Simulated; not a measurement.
# AlGa3N4: Cu on a Al site

Aim: put Cu on a Al site into a supercell of AlGa3N4 (Pm host), relax it, and see where its spin, its levels and any extra charge sit.

Method: DFT PBE, scalar-relativistic, plane waves, PAW.

### 1 The starting structure

The structure is monoclinic, space group Pm (No. 6). The conventional cell has a = 5.146 Å, b = 3.167 Å, c = 5.484 Å, α = 90.00°, β = 90.04°, γ = 90.00°. Al (site symmetry m) has 4 N at 1.89 to 1.90 Å in its first shell of neighbours. Around Ga (site symmetry m) lie 4 N at 1.94 to 1.96 Å. Ga (site symmetry m) is surrounded by 4 N at 1.94 to 1.97 Å. Around Ga (site symmetry m) lie 4 N at 1.95 to 1.96 Å. Around N (site symmetry m) lie 1 Al at 1.89 Å and 3 Ga at 1.95 to 1.96 Å. N (site symmetry m) has 2 Al at 1.90 Å and 2 Ga at 1.96 to 1.97 Å in its first shell of neighbours. Around N (site symmetry m) lie 4 Ga at 1.94 to 1.95 Å. N (site symmetry m) is surrounded by 1 Al at 1.89 Å and 3 Ga at 1.95 Å.

As a file:

```xyz
64
Lattice="5.1419 -3.1671 5.4837 5.1493 -3.1671 -5.4837 10.2912 6.3342 0.0000" Properties=species:S:1:pos:R:3 pbc="T T T"
Al    5.1494   -1.5835   -1.8244
Al    5.1457   -1.5835    3.6593
Al   10.2913   -1.5835    3.6593
Al   10.2950   -1.5835   -1.8244
Al   10.2913    1.5835    3.6593
Al   10.2950    1.5835   -1.8244
Al   15.4406    1.5835   -1.8244
Al   15.4369    1.5835    3.6593
Ga    7.7164   -1.5835   -3.6458
Ga    7.7127   -1.5835    1.8378
Ga   12.8583   -1.5835    1.8378
Ga    7.7127    1.5835    1.8378
Ga   12.8583    1.5835    1.8378
Ga   12.8620    1.5835   -3.6458
Ga   12.8583    4.7506    1.8378
Ga   18.0039    1.5835    1.8378
Ga    7.7146   -3.1671   -0.9249
Ga    2.5690    0.0000   -0.9249
Ga    7.7146    0.0000   -0.9250
Ga   12.8602   -3.1671   -0.9250
Ga    7.7146    3.1671   -0.9250
Ga   12.8602    0.0000   -0.9250
Ga   18.0057    0.0000   -0.9250
Ga   12.8602    3.1671   -0.9250
Ga    5.1445    0.0000    0.9116
Ga   10.2901   -3.1671    0.9116
Ga   10.2938    0.0000   -4.5720
Ga   10.2901    0.0000    0.9116
Ga   15.4357    0.0000    0.9116
Ga   10.2901    3.1671    0.9116
Ga   15.4357    3.1671    0.9116
Ga   15.4394    3.1671   -4.5720
N     5.7616   -1.5835   -3.6121
N     5.7579   -1.5835    1.8716
N    10.9035   -1.5835    1.8716
N    10.9072   -1.5835   -3.6121
N    10.9035    1.5835    1.8716
N    10.9072    1.5835   -3.6121
N    16.0528    1.5835   -3.6121
N    16.0491    1.5835    1.8716
N     5.7474   -3.1671   -0.9582
N     5.7437   -3.1671    4.5255
N     5.7474    0.0000   -0.9582
N    10.8930   -3.1671   -0.9582
N    10.8893    0.0000    4.5255
N    10.8930    0.0000   -0.9582
N    16.0386    0.0000   -0.9582
N    10.8930    3.1671   -0.9582
N     3.1909    0.0000    0.9111
N     8.3365   -3.1671    0.9111
N    13.4821   -3.1671    0.9111
N     8.3365    0.0000    0.9111
N    13.4821    0.0000    0.9111
N     8.3365    3.1671    0.9111
N    13.4821    3.1671    0.9111
N    18.6277    0.0000    0.9111
N     8.4019   -1.5835   -1.8246
N     8.3982   -1.5835    3.6591
N     8.4019    1.5835   -1.8246
N    13.5475   -1.5835   -1.8246
N    13.5438    1.5835    3.6591
N    13.5475    1.5835   -1.8246
N     8.4019   -4.7506   -1.8246
N     3.2564   -1.5835   -1.8246
```

The runs take a perfect supercell of 64 atoms; the defect goes to fractional position (0.209, 0.541, 0.125).

### 2 The perfect supercell

Contents of input.yaml:

```yaml
crystal:
  lattice:
    - [5.141872, -3.167078, 5.483653]
    - [5.149307, -3.167078, -5.483653]
    - [10.29118, 6.334155, -1.0e-06]
  atoms:
    - { symbol: Al, position: [0.208778, 0.541473, 0.125125] }
    - { symbol: Al, position: [0.708778, 0.041473, 0.125125] }
    - { symbol: Al, position: [0.958778, 0.291473, 0.375125] }
    - { symbol: Al, position: [0.458778, 0.791473, 0.375125] }
    - { symbol: Al, position: [0.708778, 0.041473, 0.625125] }
    - { symbol: Al, position: [0.208778, 0.541473, 0.625125] }
    - { symbol: Al, position: [0.458778, 0.791473, 0.875125] }
    - { symbol: Al, position: [0.958778, 0.291473, 0.875125] }
    - { symbol: Ga, position: [0.167358, 0.832212, 0.249785] }
    - { symbol: Ga, position: [0.667358, 0.332212, 0.249785] }
    - { symbol: Ga, position: [0.917358, 0.582212, 0.499785] }
    - { symbol: Ga, position: [0.417358, 0.082212, 0.499785] }
    - { symbol: Ga, position: [0.667358, 0.332212, 0.749785] }
    - { symbol: Ga, position: [0.167358, 0.832212, 0.749785] }
    - { symbol: Ga, position: [0.417358, 0.082212, 0.999785] }
    - { symbol: Ga, position: [0.917358, 0.582212, 0.999785] }
    - { symbol: Ga, position: [0.540447, 0.709121, 0.124784] }
    - { symbol: Ga, position: [0.040447, 0.209121, 0.124784] }
    - { symbol: Ga, position: [0.290447, 0.459121, 0.374784] }
    - { symbol: Ga, position: [0.790447, 0.959121, 0.374784] }
    - { symbol: Ga, position: [0.040447, 0.209121, 0.624784] }
    - { symbol: Ga, position: [0.540447, 0.709121, 0.624784] }
    - { symbol: Ga, position: [0.790447, 0.959121, 0.874784] }
    - { symbol: Ga, position: [0.290447, 0.459121, 0.874784] }
    - { symbol: Ga, position: [0.333098, 0.166857, 0.249977] }
    - { symbol: Ga, position: [0.833098, 0.666857, 0.249977] }
    - { symbol: Ga, position: [0.083098, 0.916857, 0.499977] }
    - { symbol: Ga, position: [0.583098, 0.416857, 0.499977] }
    - { symbol: Ga, position: [0.833098, 0.666857, 0.749977] }
    - { symbol: Ga, position: [0.333098, 0.166857, 0.749977] }
    - { symbol: Ga, position: [0.583098, 0.416857, 0.999977] }
    - { symbol: Ga, position: [0.083098, 0.916857, 0.999977] }
    - { symbol: "N", position: [0.075458, 0.734161, 0.15481] }
    - { symbol: "N", position: [0.575458, 0.234161, 0.15481] }
    - { symbol: "N", position: [0.825458, 0.484161, 0.40481] }
    - { symbol: "N", position: [0.325458, 0.984161, 0.40481] }
    - { symbol: "N", position: [0.575458, 0.234161, 0.65481] }
    - { symbol: "N", position: [0.075458, 0.734161, 0.65481] }
    - { symbol: "N", position: [0.325458, 0.984161, 0.90481] }
    - { symbol: "N", position: [0.825458, 0.484161, 0.90481] }
    - { symbol: "N", position: [0.44184, 0.616575, 0.029207] }
    - { symbol: "N", position: [0.94184, 0.116575, 0.029207] }
    - { symbol: "N", position: [0.19184, 0.366575, 0.279207] }
    - { symbol: "N", position: [0.69184, 0.866575, 0.279207] }
    - { symbol: "N", position: [0.94184, 0.116575, 0.529207] }
    - { symbol: "N", position: [0.44184, 0.616575, 0.529207] }
    - { symbol: "N", position: [0.69184, 0.866575, 0.779207] }
    - { symbol: "N", position: [0.19184, 0.366575, 0.779207] }
    - { symbol: "N", position: [0.238137, 0.071987, 0.155062] }
    - { symbol: "N", position: [0.738137, 0.571987, 0.155062] }
    - { symbol: "N", position: [0.988137, 0.821987, 0.405062] }
    - { symbol: "N", position: [0.488137, 0.321987, 0.405062] }
    - { symbol: "N", position: [0.738137, 0.571987, 0.655062] }
    - { symbol: "N", position: [0.238137, 0.071987, 0.655062] }
    - { symbol: "N", position: [0.488137, 0.321987, 0.905062] }
    - { symbol: "N", position: [0.988137, 0.821987, 0.905062] }
    - { symbol: "N", position: [0.366785, 0.699516, 0.283151] }
    - { symbol: "N", position: [0.866785, 0.199516, 0.283151] }
    - { symbol: "N", position: [0.116785, 0.449516, 0.533151] }
    - { symbol: "N", position: [0.616785, 0.949516, 0.533151] }
    - { symbol: "N", position: [0.866785, 0.199516, 0.783151] }
    - { symbol: "N", position: [0.366785, 0.699516, 0.783151] }
    - { symbol: "N", position: [0.616785, 0.949516, 0.033151] }
    - { symbol: "N", position: [0.116785, 0.449516, 0.033151] }
basis:
  ecutwfc: 420
  fft_grid_basis: typed
kpoints:
  mp_grid: { grid: [2, 2, 1] }
hamiltonian:
  xc: pbe
  pseudopotentials: { kind: paw }
scf:
  occupations: { method: gaussian, width: 0.05 }
output:
  forces: true
  stress: false
  eigenvalues: true
  bader: false
  write_density: true
  volumetric_format: npy
```

On the command line:

```
$ dft run input.yaml --threads 8 --pin off --max-ram 16384MiB --backend cpu --events-out ev --progress --plain --runs-dir out
```

Log, cut to the lines that bear on the results:

```text
Warning: RAYON_NUM_THREADS=8 ignored (pool sized by the plan → 8); use --threads N
[...]
Pseudopotentials: kind: paw
Pseudopotential: Al, paw, valence charge 3, recommended cutoff 420 eV (normal), Al.paw
Pseudopotential: Ga, paw, valence charge 13, recommended cutoff 420 eV (normal), Ga.paw
Pseudopotential: N, paw, valence charge 5, recommended cutoff 420 eV (normal), N.paw
Functional definition: PBE
[...]
Crystal: 64 atoms, lattice volume = 714.914 Å³
Basis set: ecut = 420 eV, 14013 PW (Γ), exchange–correlation on 120×120×162 points (8 copies of the dense FFT grid, shifted against one another)
Bands: 312, of which v1, the nominal top of the filled ones, is band 248 counted from 1 (247 counted from 0)
[...]
SCF iter   8: F=-107423.371630 eV  HF=-107423.371630 eV  |F-HF|=5.41e-9  |Δ(HF+E_count)|=   1.04e-7  Δρ=1.58e-6  dr2=1.53e-8  ethr=2.02e-11  ⟨swp⟩=9.0  Hψ=4079  notcnv=0
[...]
SCF converged after 8 iterations
Free energy (F): -107423.371630 eV
[...]
E sigma→0 (E₀):  -107423.371630 eV
Fermi energy:    10.318631 eV
[...]
--- Forces (eV/Å), atoms counted from 1 ---
  atom   1  Al     0.00946162     0.00279385     0.01252801
  atom   2  Al     0.00946162     0.00279385     0.01252801
  atom   3  Al     0.00946162     0.00279385     0.01252801
  atom   4  Al     0.00946162     0.00279385     0.01252801
  atom   5  Al     0.00946162     0.00279385     0.01252801
  atom   6  Al     0.00946162     0.00279385     0.01252801
  atom   7  Al     0.00946162     0.00279385     0.01252801
  atom   8  Al     0.00946162     0.00279385     0.01252801
[...]
--- Band table (eV) ---
[...]
```

Run time: 8.8 s. Hardware: 8 threads of Arm Neoverse V2, shared host; peak memory 4.2 GiB.

### 3 Relaxing the defect cell

Atoms within 3.2 Å of the site are nudged at random by about 0.03 Å, and the nearest get small starting moments, so that symmetry and spin can break.

Edit input.yaml of step 2 so:

```diff
@@ -6,5 +6,5 @@
   atoms:
-    - { symbol: Al, position: [0.208778, 0.541473, 0.125125] }
+    - { symbol: Cu, position: [0.207723224, 0.5362584046, 0.1284314014], spin: 0.5 }
     - { symbol: Al, position: [0.708778, 0.041473, 0.125125] }
-    - { symbol: Al, position: [0.958778, 0.291473, 0.375125] }
+    - { symbol: Al, position: [0.9581916325, 0.294427102, 0.3724467156] }
     - { symbol: Al, position: [0.458778, 0.791473, 0.375125] }
@@ -12,5 +12,5 @@
     - { symbol: Al, position: [0.208778, 0.541473, 0.625125] }
-    - { symbol: Al, position: [0.458778, 0.791473, 0.875125] }
+    - { symbol: Al, position: [0.4577833983, 0.7956538109, 0.8772949962] }
     - { symbol: Al, position: [0.958778, 0.291473, 0.875125] }
-    - { symbol: Ga, position: [0.167358, 0.832212, 0.249785] }
+    - { symbol: Ga, position: [0.1669470876, 0.834787432, 0.2468071396] }
     - { symbol: Ga, position: [0.667358, 0.332212, 0.249785] }
@@ -21,6 +21,6 @@
     - { symbol: Ga, position: [0.417358, 0.082212, 0.999785] }
-    - { symbol: Ga, position: [0.917358, 0.582212, 0.999785] }
-    - { symbol: Ga, position: [0.540447, 0.709121, 0.124784] }
-    - { symbol: Ga, position: [0.040447, 0.209121, 0.124784] }
-    - { symbol: Ga, position: [0.290447, 0.459121, 0.374784] }
+    - { symbol: Ga, position: [0.9152273674, 0.5803923848, 0.9987796291] }
+    - { symbol: Ga, position: [0.5403895832, 0.7089753372, 0.1283509973] }
+    - { symbol: Ga, position: [0.0420057026, 0.2120773003, 0.125085324] }
+    - { symbol: Ga, position: [0.2966258864, 0.4658724815, 0.3723623589] }
     - { symbol: Ga, position: [0.790447, 0.959121, 0.374784] }
@@ -29,5 +29,5 @@
     - { symbol: Ga, position: [0.790447, 0.959121, 0.874784] }
-    - { symbol: Ga, position: [0.290447, 0.459121, 0.874784] }
-    - { symbol: Ga, position: [0.333098, 0.166857, 0.249977] }
-    - { symbol: Ga, position: [0.833098, 0.666857, 0.249977] }
+    - { symbol: Ga, position: [0.2857248727, 0.4584166321, 0.8812765381] }
+    - { symbol: Ga, position: [0.3382265671, 0.1692552365, 0.2452731139] }
+    - { symbol: Ga, position: [0.8297833971, 0.6665588822, 0.2510540152] }
     - { symbol: Ga, position: [0.083098, 0.916857, 0.499977] }
@@ -36,5 +36,5 @@
     - { symbol: Ga, position: [0.333098, 0.166857, 0.749977] }
-    - { symbol: Ga, position: [0.583098, 0.416857, 0.999977] }
-    - { symbol: Ga, position: [0.083098, 0.916857, 0.999977] }
-    - { symbol: "N", position: [0.075458, 0.734161, 0.15481] }
+    - { symbol: Ga, position: [0.5846591914, 0.4129479194, 1.0001079453] }
+    - { symbol: Ga, position: [0.080262108, 0.9199670346, 1.0040464348] }
+    - { symbol: "N", position: [0.0687251702, 0.7386946219, 0.1548775013], spin: 0.5 }
     - { symbol: "N", position: [0.575458, 0.234161, 0.15481] }
@@ -46,5 +46,5 @@
     - { symbol: "N", position: [0.825458, 0.484161, 0.90481] }
-    - { symbol: "N", position: [0.44184, 0.616575, 0.029207] }
+    - { symbol: "N", position: [0.4385823869, 0.619391254, 0.0294732428], spin: 0.5 }
     - { symbol: "N", position: [0.94184, 0.116575, 0.029207] }
-    - { symbol: "N", position: [0.19184, 0.366575, 0.279207] }
+    - { symbol: "N", position: [0.1838700824, 0.37012697, 0.278327787], spin: 0.5 }
     - { symbol: "N", position: [0.69184, 0.866575, 0.279207] }
@@ -69,3 +69,5 @@
     - { symbol: "N", position: [0.616785, 0.949516, 0.033151] }
-    - { symbol: "N", position: [0.116785, 0.449516, 0.033151] }
+    - { symbol: "N", position: [0.1153486996, 0.4515475863, 0.0364705], spin: 0.5 }
+magnetization:
+  spin_polarized: true
 basis:
@@ -83,5 +85,10 @@
   stress: false
-  eigenvalues: true
+  eigenvalues: false
   bader: false
-  write_density: true
+  write_density: false
   volumetric_format: npy
+  populations: true
+relax:
+  adjacent_minimum: "off"
+  max_steps: 30
+  f_tol: 0.05
```

On the command line:

```
$ dft run input.yaml --threads 8 --pin off --max-ram 16384MiB --backend cpu --events-out ev --progress --plain --runs-dir out
```

Log:

```text
settings of this run that can trade accuracy for cost: output.eigenvalues: false. Do not mix this run's numbers with those of runs without the same settings; the input reference describes each key
Warning: RAYON_NUM_THREADS=8 ignored (pool sized by the plan → 8); use --threads N
Engine: dft, aarch64-unknown-linux-gnu
[... 1 set-up line as earlier in the session ...]
Pseudopotential: Cu, paw, valence charge 19, recommended cutoff 420 eV (normal), Cu.paw
[... 4 set-up lines as earlier in the session ...]
  parameter kappa = 0.804
  parameter beta = 0.06672455060314922
  exchange = pbe_x(kappa = kappa, mu = beta*pi^2/3)
  correlation = pbe_c(beta = beta)
Crystal: 64 atoms, lattice volume = 714.914 Å³
Basis set: ecut = 420 eV, 14013 PW (Γ), exchange–correlation on 120×120×162 points (8 copies of the dense FFT grid, shifted against one another)
Bands: 322, of which v1, the nominal top of the filled ones, is band 256 counted from 1 (255 counted from 0)
Symmetry: 1 space group operations
Space group: P1 (ITA 1), of the structure as read, at distance tolerance 8.9e-5 Å
Magnetic group: BNS 1.1 (UNI 1), of the structure as read, at distance tolerance 8.9e-5 Å
k-points: 4
Non-local potential: Cu, projectors of the file, l = 0: 3, l = 1: 2, l = 2: 3, l = 3: 1
Non-local potential: Al, projectors of the file, l = 0: 2, l = 1: 2, l = 2: 1
Non-local potential: Ga, projectors of the file, l = 0: 2, l = 1: 2, l = 2: 3, l = 3: 1
Non-local potential: N, projectors of the file, l = 0: 2, l = 1: 2, l = 2: 1
PAW form: soft (Blöchl's): semilocal exchange-correlation on the pseudo side does not see the compensation charge
PAW one-centre angular grid: Cu, 590 points (default); XC on 64 Gauss nodes
PAW one-centre angular grid: Al, 110 points (default); XC on 64 Gauss nodes
PAW one-centre angular grid: Ga, 590 points (default); XC on 64 Gauss nodes
PAW one-centre angular grid: N, 110 points (default); XC on 64 Gauss nodes
Initial density: superposition of atomic densities (chi_scale 0.1, normalization cell, long waves kept (reshape's long-wave potential 0.14 eV rms))
Starting moments: Σ|m| = 2.5 μB on 5 of 64 sites
Initial wavefunctions: pseudopotential atomic-orbital guess
Functional: x = pbe(κ = 0.804, μ = 0.2195149727645171), c = pbe(β = 0.06672455060314922)
SCF iter   1: F=—  HF=-113530.966706 eV  |F-HF|=—  |Δ(HF+E_count)|=         —  Δρ=7.25e-2 (↑5.59e-2 ↓7.25e-2)  dr2=1.06e2  dr2_m=2.45e0  M=2.000 μB ∫|m|=2.200 μB  β_m=0.30  ethr=3.10e-3  ⟨swp⟩=6.0  Hψ=9419  notcnv=0
preconditioner: auto → Kerker (q_TF=auto, 2.581 Å⁻¹)  [metal: Δε(μ)=0.003 eV  Ē_g=16.552 eV  σ=0.050 eV  W_gap=0.03  n_scr=206 (ndim 8)  ℏωp=31.2 eV  f_vac=0.000  D(μ)=20.71/eV (n_scr^D=132)]
spin=Collinear: Kerker preconditioning applied to the charge; magnetization (m = ρ↑ − ρ↓) channel mixes plain (no charge-response kernel on spin).
SCF iter   2: F=—  HF=-113513.521880 eV  |F-HF|=—  |Δ(HF+E_count)|=    1.74e1  Δρ=3.51e-2 (↑3.49e-2 ↓3.51e-2)  dr2=3.30e1  dr2_m=7.48e-2  M=2.000 μB ∫|m|=2.084 μB  β_m=0.30  ethr=3.10e-3  ⟨swp⟩=2.5  Hψ=5072  notcnv=0  defer=476
SCF iter   3: F=—  HF=-113506.311353 eV  |F-HF|=—  |Δ(HF+E_count)|=    7.21e0  Δρ=3.00e-2 (↑1.88e-2 ↓3.00e-2)  dr2=1.26e1  dr2_m=5.48e-1  M=2.000 μB ∫|m|=2.104 μB  β_m=0.30  ethr=3.10e-3  ⟨swp⟩=2.5  Hψ=5080  notcnv=0  defer=468
SCF iter   4: F=—  HF=-113504.549602 eV  |F-HF|=—  |Δ(HF+E_count)|=    1.76e0  Δρ=1.29e-2 (↑1.24e-2 ↓1.29e-2)  dr2=2.60e0  dr2_m=4.67e-2  M=2.000 μB ∫|m|=2.063 μB  β_m=0.30  ethr=2.46e-3  ⟨swp⟩=2.4  Hψ=4301  notcnv=0  defer=466
SCF iter   5: F=—  HF=-113504.321790 eV  |F-HF|=—  |Δ(HF+E_count)|=   2.28e-1  Δρ=3.74e-3 (↑3.35e-3 ↓3.74e-3)  dr2=2.33e-1  dr2_m=2.31e-2  M=2.000 μB ∫|m|=2.062 μB  β_m=0.30  ethr=5.07e-4  ⟨swp⟩=2.2  Hψ=3811  notcnv=0  defer=467
[... 154 lines left out ...]
    - { symbol: N, position: [0.45384138148208775, 0.6243551454409373, 0.022139844900558717] }
    - { symbol: N, position: [0.941774316085068, 0.11654253481191135, 0.029573183362855426] }
    - { symbol: N, position: [0.18648485702199383, 0.3558834427284671, 0.2882460959319605] }
    - { symbol: N, position: [0.6915985912595678, 0.8661870642999674, 0.2794080997582621] }
    - { symbol: N, position: [0.9400406209475665, 0.11528909878410964, 0.5309091043790936] }
    - { symbol: N, position: [0.44153552186432377, 0.6165970141547921, 0.5295850093954811] }
    - { symbol: N, position: [0.6934170902219511, 0.8689528956050275, 0.7778248878012518] }
    - { symbol: N, position: [0.19205185255570578, 0.3676652975841116, 0.779384077549189] }
    - { symbol: N, position: [0.23789298707961853, 0.07176374282495239, 0.1552603388196008] }
    - { symbol: N, position: [0.7374166719661965, 0.5723242315302286, 0.15557044386241245] }
    - { symbol: N, position: [0.9875735709643384, 0.8221370946211763, 0.40519310754817894] }
    - { symbol: N, position: [0.48717150544207205, 0.32239775328205755, 0.4052532741031319] }
    - { symbol: N, position: [0.7375004728024781, 0.5729909366046914, 0.655325942572852] }
    - { symbol: N, position: [0.2373695257586354, 0.07306469938171462, 0.6549996815194388] }
    - { symbol: N, position: [0.48804857951314096, 0.3231539753651948, 0.9049989132280987] }
    - { symbol: N, position: [0.9876404491552444, 0.8230122685065053, 0.9049271269778926] }
    - { symbol: N, position: [0.36690310307745994, 0.6989396660202631, 0.2832549601158931] }
    - { symbol: N, position: [0.8643816870712844, 0.1988527825301315, 0.2838910038657579] }
    - { symbol: N, position: [0.11598672806747737, 0.45012193525201927, 0.5337965168245211] }
    - { symbol: N, position: [0.6158287313987054, 0.9500665814903897, 0.5331421171290539] }
    - { symbol: N, position: [0.8667495497386462, 0.20073380486477982, 0.7834547618922794] }
    - { symbol: N, position: [0.36640159995506355, 0.701327190790703, 0.7825631995738738] }
    - { symbol: N, position: [0.6166798751584412, 0.9516768672998468, 0.03308150932185668] }
    - { symbol: N, position: [0.11311875772138313, 0.4457072712713088, 0.03119324964260101] }
--- Löwdin populations: 64 sites ---
  site symbol       q [e]    m [muB]
     0     Cu     17.8119     0.6073
     1     Al      1.8764    -0.0011
     2     Al      1.8866    -0.0037
     3     Al      1.8761    -0.0002
     4     Al      1.8771     0.0000
     5     Al      1.8768    -0.0012
     6     Al      1.8870    -0.0032
     7     Al      1.8759    -0.0018
     8     Ga     12.2428    -0.0039
     9     Ga     12.2304    -0.0005
    10     Ga     12.2303    -0.0005
    11     Ga     12.2294    -0.0008
    12     Ga     12.2301    -0.0005
    13     Ga     12.2300    -0.0006
    14     Ga     12.2287    -0.0007
    15     Ga     12.2364    -0.0046
    16     Ga     12.2508     0.0003
    17     Ga     12.2466    -0.0069
    18     Ga     12.2529    -0.0011
    19     Ga     12.2381    -0.0012
    20     Ga     12.2353    -0.0006
    21     Ga     12.2378    -0.0005
    22     Ga     12.2348    -0.0006
    23     Ga     12.2482    -0.0054
    24     Ga     12.2509     0.0000
    25     Ga     12.2441    -0.0047
    26     Ga     12.2325    -0.0003
    27     Ga     12.2366     0.0000
    28     Ga     12.2319    -0.0006
    29     Ga     12.2367    -0.0004
    30     Ga     12.2517     0.0000
    31     Ga     12.2435    -0.0055
    32      N      5.7450     0.3506
    33      N      5.8121     0.0057
    34      N      5.8124     0.0056
    35      N      5.8102     0.0228
    36      N      5.8116     0.0017
    37      N      5.8118     0.0071
    38      N      5.8128     0.0039
    39      N      5.8063     0.0491
    40      N      5.8968     0.1705
    41      N      5.8758     0.0455
    42      N      5.8867     0.1957
    43      N      5.8780     0.0241
    44      N      5.8849     0.0041
    45      N      5.8812     0.0029
    46      N      5.8857     0.0024
    47      N      5.8752     0.0336
    48      N      5.7393     0.0156
    49      N      5.7391     0.0157
    50      N      5.7380     0.0150
    51      N      5.7386     0.0145
    52      N      5.7394     0.0044
    53      N      5.7397     0.0036
    54      N      5.7399     0.0071
    55      N      5.7400     0.0051
    56      N      5.8135     0.0105
    57      N      5.8148     0.0034
    58      N      5.8112     0.0186
    59      N      5.8141     0.0019
    60      N      5.8136     0.0024
    61      N      5.8141     0.0024
    62      N      5.8153     0.0082
    63      N      5.7464     0.3557
  spilling = 0.002849 (of n_electrons = 512.000000)
settings of this run that can trade accuracy for cost: output.eigenvalues: false. Do not mix this run's numbers with those of runs without the same settings; the input reference describes each key
```

It took 1.8 min on 8 threads of Arm Neoverse V2, shared host; peak memory 7.1 GiB.

```csv
step,energy from step 1 (eV),largest force component (eV/Å)
1,0.000,1.810
2,-0.453,0.995
3,-0.659,0.150
4,-0.666,0.077
5,-0.668,0.014
```

(Continued in part 2 of 3.)
